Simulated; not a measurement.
**Ag3Au (Pm-3m): relaxation of cell and ions from a Python script**

What cell does Ag3Au (Pm-3m) relax to? Wanted for Ag3Au (Pm-3m): a relaxation of cell and ions.

Program: an electronic-structure code, driven from Python. Level of theory: DFT LDA, plane waves, PAW. These are calculated values, not measurements.

## Step 1: The structure

It takes space group Pm-3m (No. 221, cubic). The conventional cell has a = 4.111 Å, b = 4.111 Å, c = 4.111 Å, α = 90.00°, β = 90.00°, γ = 90.00°. Around Ag (site symmetry 4/mmm) lie 8 Ag at 2.91 Å and 4 Au at 2.91 Å. Au (site symmetry m-3m) is surrounded by 12 Ag at 2.91 Å.

The script holds or builds the structure itself.

## Step 2: The script

The input, vcrelax_ag3au.py:

```python
'''Cell relaxation of Ag3Au.'''

import json

import dft
from ase import Atoms
from ase.io import write
from ase.neighborlist import neighbor_list
import numpy as np

def edges_and_angles(cell):
    cell = np.asarray(cell)
    a, b, c = np.linalg.norm(cell, axis=1)
    cosines = cell[1] @ cell[2] / (b * c), cell[0] @ cell[2] / (a * c), cell[0] @ cell[1] / (a * b)
    return (a, b, c, *np.degrees(np.arccos(cosines)))

lattice = dft.Lattice.of(
    (4.1110932, 0.0, 0.0),
    (0.0, 4.1110932, 0.0),
    (0.0, 0.0, 4.1110932),
)
sites = [
    ('Ag', (0.5, 0.0, 0.5)),
    ('Ag', (0.0, 0.5, 0.5)),
    ('Ag', (0.5, 0.5, 0.0)),
    ('Au', (0.0, 0.0, 0.0)),
]
cell = dft.Crystal(lattice=lattice)
for symbol, position in sites:
    cell = cell.atom(symbol, position)

# part of the cell is held
calc = (
    cell.calculation()
    .functional(dft.Functional.LDA)
    .kpoints(spacing=0.29)
    .occupations('cold', width=0.15)
    .relax(force_tolerance=0.01, fix_cell=['a', 'angles'])
)
done = calc.run(events_out='ag3au.ndjson')
with open('ag3au.ndjson') as stream:
    events = [json.loads(line) for line in stream]
steps = [e['data'] for e in events if e['event'] == 'relax_step']
data = done.report
for s in steps:
    flag = '' if s['accepted'] else '  (rejected)'
    print('step %2d  E = %.5f eV  largest force component = %.4f eV/A%s' % (s['step'], s['lagrangian_ev'], s['allowed_force_max_ev_ang'], flag))

first, last = steps[0], steps[-1]
symbols = [site.symbol for site in done.lattice.sites]
print(f'energy gained {first["lagrangian_ev"] - last["lagrangian_ev"]:.4f} eV in {len(steps) - 1} steps')
for label, vectors in (('before', first['cell_ang']), ('after', done.lattice.cell_ang)):
    print(label, 'a b c (A) {:.4f} {:.4f} {:.4f}  angles {:.2f} {:.2f} {:.2f}'.format(*edges_and_angles(vectors)), f' V = {abs(np.linalg.det(vectors)):.3f} A^3')
print('final stress xx yy zz (GPa, compression positive):', np.round(np.diag(data['stress_gpa']), 3) + 0.0)

change = np.array(last['positions_ang']) @ np.linalg.inv(last['cell_ang']) - np.array(first['positions_ang']) @ np.linalg.inv(first['cell_ang'])
moved = np.linalg.norm(change @ np.array(last['cell_ang']), axis=1)
print('displacement within the cell, strain taken out (A):', ' '.join(f'{s}:{d:.3f}' for s, d in zip(symbols, moved)))

relaxed = Atoms(symbols, positions=[site.position_ang for site in done.lattice.sites], cell=done.lattice.cell_ang, pbc=True)
write('relaxed.cif', relaxed, format='cif')

final = Atoms(symbols, positions=last['positions_ang'], cell=done.lattice.cell_ang, pbc=True)
i, j, d = neighbor_list('ijd', final, 4.5)
print('neighbours within 1.2 times the shortest distance of each atom (A)')
for atom in range(len(final)):
    near = [m for m in np.argsort(d) if i[m] == atom]
    shell = [m for m in near if d[m] < 1.2 * d[near[0]]]
    print(f'{symbols[atom]}{atom} ({len(shell)}):', ', '.join(f'{symbols[j[m]]} {d[m]:.3f}' for m in shell))

print('relaxed fractional positions')
for site in done.lattice.sites:
    print(f'  {site.symbol:2s}', ' '.join(f'{v % 1:8.5f}' for v in np.round(site.position_frac, 5)))

for key in ('converged', 'n_iterations', 'n_electrons', 'n_kpoints', 'n_pw', 'n_symmetry_ops', 'free_energy_ev', 'fermi_energy_ev'):
    print(f'{key:18s} {data[key]}')

print(calc.to_yaml())
```

## Step 3: The run

Command:

```console
> python vcrelax_ag3au.py
```

Output:

```text
DeckWarning: basis.ecutwfc = 420 eV, auto-derived from the records' recommended cutoffs: set by Ag (normal level)
DeckWarning: crystal.symmetry: narrowed to the stabiliser of the fixed cell quantities (relax.cell.fix) — unitary ops 48 → 16. The narrowing is safe, since a smaller group never makes results wrong: the run goes on under it, on as many k-points as the starting group would need, or more. [...]
step  1  E = -35239.40810 eV  largest force component = 0.0000 eV/A
step  2  E = -35239.54142 eV  largest force component = 0.0000 eV/A
step  3  E = -35239.56359 eV  largest force component = 0.0000 eV/A
step  4  E = -35239.56517 eV  largest force component = 0.0000 eV/A
step  5  E = -35239.56420 eV  largest force component = 0.0000 eV/A
energy gained 0.1561 eV in 4 steps
before a b c (A) 4.1111 4.1111 4.1111  angles 90.00 90.00 90.00  V = 69.482 A^3
after a b c (A) 4.1111 3.9633 3.9633  angles 90.00 90.00 90.00  V = 64.576 A^3
final stress xx yy zz (GPa, compression positive): [-0.315 -0.032 -0.032]
displacement within the cell, strain taken out (A): Ag:0.000 Ag:0.000 Ag:0.000 Au:0.000
neighbours within 1.2 times the shortest distance of each atom (A)
Ag0 (12): Ag 2.802, Ag 2.802, Ag 2.802, Ag 2.802, Au 2.855, Au 2.855, Ag 2.855, Au 2.855, Ag 2.855, Au 2.855, Ag 2.855, Ag 2.855
Ag1 (12): Au 2.802, Au 2.802, Au 2.802, Au 2.802, Ag 2.855, Ag 2.855, Ag 2.855, Ag 2.855, Ag 2.855, Ag 2.855, Ag 2.855, Ag 2.855
Ag2 (12): Ag 2.802, Ag 2.802, Ag 2.802, Ag 2.802, Au 2.855, Ag 2.855, Au 2.855, Ag 2.855, Au 2.855, Ag 2.855, Au 2.855, Ag 2.855
Au3 (12): Ag 2.802, Ag 2.802, Ag 2.802, Ag 2.802, Ag 2.855, Ag 2.855, Ag 2.855, Ag 2.855, Ag 2.855, Ag 2.855, Ag 2.855, Ag 2.855
relaxed fractional positions
  Ag  0.50000  0.00000  0.50000
  Ag  0.00000  0.50000  0.50000
  Ag  0.50000  0.50000  0.00000
  Au  0.00000  0.00000  0.00000
converged          True
n_iterations       7
n_electrons        76.0
n_kpoints          40
n_pw               1277
n_symmetry_ops     16
free_energy_ev     -35239.56420155478
fermi_energy_ev    19.105571185422026
crystal:
  lattice:
    - [4.1110932, 0.0, 0.0]
    - [0.0, 4.1110932, 0.0]
    - [0.0, 0.0, 4.1110932]
  atoms:
    - { symbol: Ag, position: [0.5, 0.0, 0.5] }
    - { symbol: Ag, position: [0.0, 0.5, 0.5] }
    - { symbol: Ag, position: [0.5, 0.5, 0.0] }
    - { symbol: Au, position: [0.0, 0.0, 0.0] }
kpoints:
  mp_grid:
    kspacing: 0.29
hamiltonian:
  xc: lda
scf:
  occupations:
    method: cold
    width: 0.15
relax:
  f_tol: 0.01
  cell:
    fix: [a, angles]
```

(Warnings from the package without file and line, shortened.)

Wall time 23 s (1 thread of Arm Neoverse V2, shared host); peak memory 0.51 GiB.

relaxed.cif, as written:

```cif
data_image0
_chemical_formula_structural       Ag3Au
_chemical_formula_sum              "Ag3 Au1"
_cell_length_a       4.1110932
_cell_length_b       3.9632862096254904
_cell_length_c       3.9632862096254904
_cell_angle_alpha    90.0
_cell_angle_beta     90.0
_cell_angle_gamma    90.0

_space_group_name_H-M_alt    "P 1"
_space_group_IT_number       1

loop_
  _space_group_symop_operation_xyz
  'x, y, z'

loop_
  _atom_site_type_symbol
  _atom_site_label
  _atom_site_symmetry_multiplicity
  _atom_site_fract_x
  _atom_site_fract_y
  _atom_site_fract_z
  _atom_site_occupancy
  Ag  Ag1       1.0  0.5  9.369429738966921e-35  0.5  1.0000
  Ag  Ag2       1.0  5.621657843380317e-34  0.5  0.5  1.0000
  Ag  Ag3       1.0  0.5  0.5  0.0  1.0000
  Au  Au1       1.0  0.0  0.0  0.0  1.0000
```

## Step 4: What the engine kept of the run

The report of the run holds:

```csv
item,value
SCF cycles in all,33
k-points solved,40
plane waves,1277
bands,46
valence electrons,76
free energy (eV),-35239.56420
Fermi level (eV),19.106
"lowest empty less highest filled level on the mesh, by band count (eV)",-1.712
pressure (GPa; positive when compressed),-0.13
```

## Step 5: The relaxation, step by step

The steps of the relaxation:

```
step  E - E(step 1) (eV/cell)  largest force component (eV/Å)  pressure (GPa)  volume (Å³)
   1                   0.0000                          0.0000           -9.24        69.48
   2                  -0.1333                          0.0000            4.34        62.87
   3                  -0.1555                          0.0000           -1.13        65.00
   4                  -0.1571                          0.0000           -0.13        64.58
   5                  -0.1561                          0.0000           -0.13        64.58
```

Step 1 is the start. The walk judges its steps with a correction for the finite basis (Pulay term) that this column leaves out, so accepted steps can climb here and lower ones be refused.

|  | before | after | change |
| --- | --- | --- | --- |
| a (Å) | 4.111 | 4.111 | 0.0 % |
| b (Å) | 4.111 | 3.963 | -3.6 % |
| c (Å) | 4.111 | 3.963 | -3.6 % |
| volume (Å³/atom) | 17.37 | 16.14 | -7.1 % |
| shortest distance (Å) | 2.907 | 2.802 | -3.6 % |
| space group (0.01 Å) | Pm-3m | P4/mmm | changed |

## Step 6: Outcome

```
                    quantity                                                                      value
                 free energy                                        -35239.5642 eV (-8809.8911 eV/atom)
     moves of the relaxation                                                                          3
               energy gained                                                              39.3 meV/atom
last largest force component                                                                0.0000 eV/Å
   relaxed conventional cell  a = 3.963 Å, b = 3.963 Å, c = 4.111 Å, α = 90.00°, β = 90.00°, γ = 90.00°
      space group at the end                                                                     P4/mmm
```

In words: The volume shrank by 7.1 % over 3 moves, and within 0.02 Å the space group became P4/mmm. Held cell parameters can themselves lower the symmetry. Reading the output:
- Absolute energies stand on the zero of these potentials, so only differences at equal settings mean something. A total without «per atom» is that of the cell as typed.
- Part of the cell is held or a pressure is applied, so the end point needn't be the zero-pressure lattice.
- For a metal this k-point mesh is coarse: forces and stresses can move by several per cent on a finer one, and energies by some meV an atom.
- Only differences from the Fermi energy are physical; the zero of the scale is a convention.
- Energies along a relaxation are free energies, and a last row that repeats the one before re-solves the same geometry more tightly.
- Spin-orbit coupling, which matters for elements this heavy, is left out.
- The structure comes from a database of computed cells and needn't be a stable or known phase.
